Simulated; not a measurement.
**SrNbO3 (110): surface energy and levels**

This session takes SrNbO3 and sets out to cut the (110) surface, relax it and get its surface energy and levels.

Computed with an electronic-structure code (DFT PBE, scalar-relativistic, plane waves, PAW, unless a step's input says otherwise).

1 further run of the same task is left out (set aside as unsound or not needed).

## Step 1: The starting structure

The structure is cubic, space group Pm-3m (No. 221). The conventional cell has a = 4.062 Å, b = 4.062 Å, c = 4.062 Å, α = 90.00°, β = 90.00°, γ = 90.00°. Sr (site symmetry m-3m) is surrounded by 12 O at 2.87 Å. Around Nb (site symmetry m-3m) lie 6 O at 2.03 Å. O (site symmetry 4/mmm) is surrounded by 2 Nb at 2.03 Å and 4 Sr at 2.87 Å.

Coordinates:

```
CELL_PARAMETERS angstrom
4.06205 0.00000 0.00000
0.00000 4.06205 0.00000
0.00000 0.00000 4.06205
ATOMIC_POSITIONS crystal
Sr 0.50000 0.50000 0.50000
Nb 0.00000 0.00000 0.00000
O 0.00000 0.50000 0.00000
O 0.00000 0.00000 0.50000
O 0.50000 0.00000 0.00000
```

It goes back to an entry of the Materials Project, which need not be the stable form.

This cell was relaxed beforehand with the same method: volume 13.40 Å³/atom, gap on the mesh none (metal).

## Step 2: The bulk in the cell of the plane

Contents of input.yaml:

```yaml
crystal:
  lattice:
    - [4.0620493145, 0.0, 0.0]
    - [0.0, 5.7446052316, 0.0]
    - [0.0, 2.8723026158, 2.8723026158]
  atoms:
    - { symbol: Sr, position: [0.5, 0.5, 0.0] }
    - { symbol: Nb, position: [0.0, 0.0, 0.0] }
    - { symbol: O, position: [0.0, 0.0, 0.5] }
    - { symbol: O, position: [0.5, 0.0, 0.0] }
    - { symbol: O, position: [0.0, 0.5, 0.5] }
basis:
  ecutwfc: 420
kpoints:
  mp_grid: { grid: [9, 6, 12] }
hamiltonian:
  xc: pbe
scf:
  occupations: { method: gaussian, width: 0.1 }
output:
  forces: true
  stress: true
  eigenvalues: true
```

On the command line:

```sh
dft run input.yaml --threads 1 --pin off --max-ram 2560MiB --backend cpu --events-out ev --progress --plain --runs-dir out
```

The log of the run (excerpt; [...] marks lines left out):

```text
Warning: crystal.symmetry: narrowed to the stabiliser of the k-point mesh — unitary ops 48 → 16; excluded 32 operations that carry a point of the 9×6×12 mesh (shift [0, 0, 0]) off the mesh (the run samples exactly the mesh kpoints.mp_grid names, as under crystal.symmetry.detect: false, [...]
Warning: RAYON_NUM_THREADS=1 ignored (pool sized by the plan → 1); use --threads N
[...]
Pseudopotentials: kind: paw
Pseudopotential: Sr, paw, valence charge 10, recommended cutoff 420 eV (normal), Sr.paw
Pseudopotential: Nb, paw, valence charge 13, recommended cutoff 420 eV (normal), Nb.paw
Pseudopotential: O, paw, valence charge 6, recommended cutoff 420 eV (normal), O.paw
Functional definition: PBE
[...]
Crystal: 5 atoms, lattice volume = 67.025 Å³
Basis set: ecut = 420 eV, 1357 PW (Γ), exchange–correlation on 60×80×60 points (8 copies of the dense FFT grid, shifted against one another)
Bands: 26, of which v1, the nominal top of the filled ones, is band 21 counted from 1 (20 counted from 0)
Symmetry: 16 space group operations
k-points: 80 of 648
[...]
SCF iter   1: F=—  HF=-9805.525726 eV  |F-HF|=—  |Δ(HF+E_count)|=         —  Δρ=1.86e-3  dr2=1.27e-3  ethr=1.77e-3  ⟨swp⟩=7.1  Hψ=10910  notcnv=0
[...]
SCF iter   8: F=-9805.527721 eV  HF=-9805.527721 eV  |F-HF|=1.57e-9  |Δ(HF+E_count)|=   1.99e-8  Δρ=2.40e-6  dr2=7.28e-9  ethr=2.44e-10  ⟨swp⟩=8.4  Hψ=9130  notcnv=0
[...]
SCF converged after 8 iterations
Free energy (F): -9805.527721 eV
[...]
E sigma→0 (E₀):  -9805.524204 eV
Entropy (-TS):   -0.007035 eV (-1.407 meV/atom)
Fermi energy:    13.309066 eV
[...]
--- Forces (eV/Å), atoms counted from 1 ---
  atom   1  Sr     0.00000000     0.00000000     0.00000000
  atom   2  Nb    -0.00000000     0.00000000     0.00000000
  atom   3  O     -0.00000000     0.00000000     0.00000000
  atom   4  O      0.00000000     0.00000000     0.00000000
  atom   5  O      0.00000000    -0.00000000     0.00000000
[...]
--- Stress (GPa, compression-positive) ---
        0.266934       0.000000       0.000000
        0.000000      -0.195241       0.000000
        0.000000       0.000000      -0.195241
  P = ⅓ Tr σ = -0.0412 GPa (-0.412 kbar)
--- Band table (eV; the first three rows and the last of 80) ---
  k-point 0: bands = ["-43.4667", "-23.2752", "-19.6495", "-19.6495", "-19.6386", "-7.2436", "-6.7225", "-6.7087", "-5.2427", "-5.2417", "-5.2417", "7.5559", "7.5559", "7.5589", "8.6043", "8.6117", "8.6117", "9.2457", "9.2457", "9.2554", "12.0850", "12.0908", "12.0908", "14.8920", [...]
[...]
```

Wall time 16 s (1 thread of Arm Neoverse N1, shared host); peak memory 0.4 GiB.

Bulk reference and slab share their plane, in-plane mesh and smearing. Its energy with the smearing taken to zero: -1961.1048 eV/atom.

## Step 3: Cutting the (110) slab

Planes are indexed in the bulk's conventional cell (Pm-3m (No. 221)), a = 4.062 Å, b = 4.062 Å, c = 4.062 Å, α = 90.00°, β = 90.00°, γ = 90.00°.

The slab is a (110) slab, 4.3 Å thick as cut, with 15 Å of vacuum; its outer planes are SrNbO (top) and O (bottom).

The slab as cut. Its planes from the bottom up:

```csv
plane,atoms per cell,height over the lowest (Å)
1,O2,0.00
2,SrNbO,1.44
3,O2,2.87
4,SrNbO,4.31
```

## Step 4: Single point on the unrelaxed (110) slab

The cell repeats along c, and a dipole correction in the vacuum removes the field between the copies.

Contents of input.yaml:

```yaml
crystal:
  lattice:
    - [4.0620493145, 0.0, 0.0]
    - [0.0, 5.7446052316, 0.0]
    - [0.0, 0.0, 19.3084539237]
  atoms:
    - { symbol: O, position: [0.0, 0.25, 0.388430893] }
    - { symbol: O, position: [0.0, 0.75, 0.388430893] }
    - { symbol: Sr, position: [0.5, 0.0, 0.4628102977] }
    - { symbol: Nb, position: [0.0, 0.5, 0.4628102977] }
    - { symbol: O, position: [0.5, 0.5, 0.4628102977] }
    - { symbol: O, position: [0.0, 0.75, 0.5371897023] }
    - { symbol: O, position: [0.0, 0.25, 0.5371897023] }
    - { symbol: Sr, position: [0.5, 0.5, 0.611569107] }
    - { symbol: Nb, position: [0.0, 0.0, 0.611569107] }
    - { symbol: O, position: [0.5, 0.0, 0.611569107] }
basis:
  ecutwfc: 420
kpoints:
  mp_grid: { grid: [9, 6, 1] }
hamiltonian:
  xc: pbe
scf:
  occupations: { method: gaussian, width: 0.1 }
output:
  forces: true
  stress: true
  eigenvalues: true
efield:
  axis: 3
  dipole_correction: true
```

On the command line:

```sh
dft run input.yaml --threads 1 --pin off --max-ram 2560MiB --backend cpu --events-out ev --progress --plain --runs-dir out
```

The log of the run (excerpt; [...] marks lines left out):

```text
Warning: RAYON_NUM_THREADS=1 ignored (pool sized by the plan → 1); use --threads N
[...]
Pseudopotentials: kind: paw
Pseudopotential: O, paw, valence charge 6, recommended cutoff 420 eV (normal), O.paw
Pseudopotential: Sr, paw, valence charge 10, recommended cutoff 420 eV (normal), Sr.paw
Pseudopotential: Nb, paw, valence charge 13, recommended cutoff 420 eV (normal), Nb.paw
Functional definition: PBE
[...]
Crystal: 10 atoms, lattice volume = 450.560 Å³
Basis set: ecut = 420 eV, 8831 PW (Γ), exchange–correlation on 60×80×270 points (8 copies of the dense FFT grid, shifted against one another)
Bands: 51, of which v1, the nominal top of the filled ones, is band 41 counted from 1 (40 counted from 0)
Symmetry: 4 space group operations
Space group: Pmm2 (ITA 25), of the structure as read, at distance tolerance 7.7e-5 Å
k-points: 20 of 54
[...]
WARN: efield: at this solve's end the planar-averaged density reaches 1.83e-5 e/Å³ inside the ramp window [0.8982, 0.1018] (bound 1e-5 e/Å³); the window's nearer edge stands 5.53 Å from this solve's nearest atom along the axis. Its work functions, free energy, forces, stress, dipole, [...]
Fermi energy:    -0.687415 eV
Dipole field:    D = 0.243214 V/Å  (p = 0.605591 e·Å, saw-weighted, corrected)
Work function:   Φ+ = 3.6510 eV   Φ− = 8.3477 eV
Levels:          The Fermi level and band energies are counted from a zero that moves with the ramp; work functions are not
Vacuum region:   at the solve's end the planar-averaged density reaches 1.83e-5 e/Å³ inside the ramp window [0.8982, 0.1018] (bound 1e-5 e/Å³)
[...]
--- Forces (eV/Å), atoms counted from 1 ---
  atom   1  O      0.00000000     1.50169593     3.78615308
  atom   2  O      0.00000000    -1.50169593     3.78615308
  atom   3  Sr     0.00000000     0.00000000    -2.87961954
  atom   4  Nb     0.00000000     0.00000000   -10.16487966
  atom   5  O      0.00000000     0.00000000     2.37789199
  atom   6  O      0.00000000     1.41341278     2.82617595
  atom   7  O      0.00000000    -1.41341278     2.82617595
  atom   8  Sr     0.00000000     0.00000000    -0.98080802
[...]
--- Stress (GPa, compression-positive) ---
       -1.176199       0.000000       0.000000
        0.000000      -2.168612       0.000000
        0.000000       0.000000      -3.593952
  P = ⅓ Tr σ = -2.3129 GPa (-23.129 kbar)
--- Band table (eV; the first three rows and the last of 20) ---
[...]
```

Wall time 1.7 min (1 thread of Arm Neoverse N1, shared host); peak memory 0.69 GiB.

From the log: work function 3.65 eV (top face), 8.35 eV (bottom face); dipole along +c 0.606 e·Å per cell.

(Part 1 of 2 ends here.)
